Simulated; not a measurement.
# MoPd: the effect of target pressure

The system is MoPd.

```
Pd Mo
1.0
     1.38767    0.80117    4.64477
    -1.38767    0.80117    4.64477
     0.00000   -1.60234    4.64477
Pd Mo
1 1
Direct
  0.50000 0.50000 0.50000
  0.00000 0.00000 0.00000
```

The cell comes from a database or a generator and needn't be the stable form of this composition.

Alike in all runs:

```yaml
Program: an electronic-structure code
Task: relaxation of cell and atoms
Functional: PBEsol
Potentials_or_basis: all-electron LAPW, scalar-relativistic
Basis_error_allowed: 0.001 eV/atom
k_mesh: 11 × 11 × 11
Occupations: fermi-dirac, width 0.05 eV
Spin: no spin polarisation
```

Each run relaxes the cell or the atoms first.

```csv
target pressure,relaxed volume (Å³/atom)
0 GPa,?
5 GPa,14.54
10 GPa,14.28
20 GPa,13.84
30 GPa,13.46
```

Task: What does the run with target pressure 0 GPa give?

Result: Relaxed volume 14.82 Å³/atom.

Worked out: In Murnaghan's law V^(-B') rises as a straight line in P. The other rows fit best with B' = 4.7, V0 = 14.82 Å³/atom and B0 = 246 GPa, which gives 14.82 Å³/atom at 0 GPa, against the run's 14.82.

Run times: 5 timed runs behind this (PBEsol cell relaxation; inputs of 2 atoms) needed 2.5 to 3.2 min of wall time each (median 2.9 min), on one thread of AMD EPYC 7R13 (Zen 3). The hosts were shared, and the program was a development build.
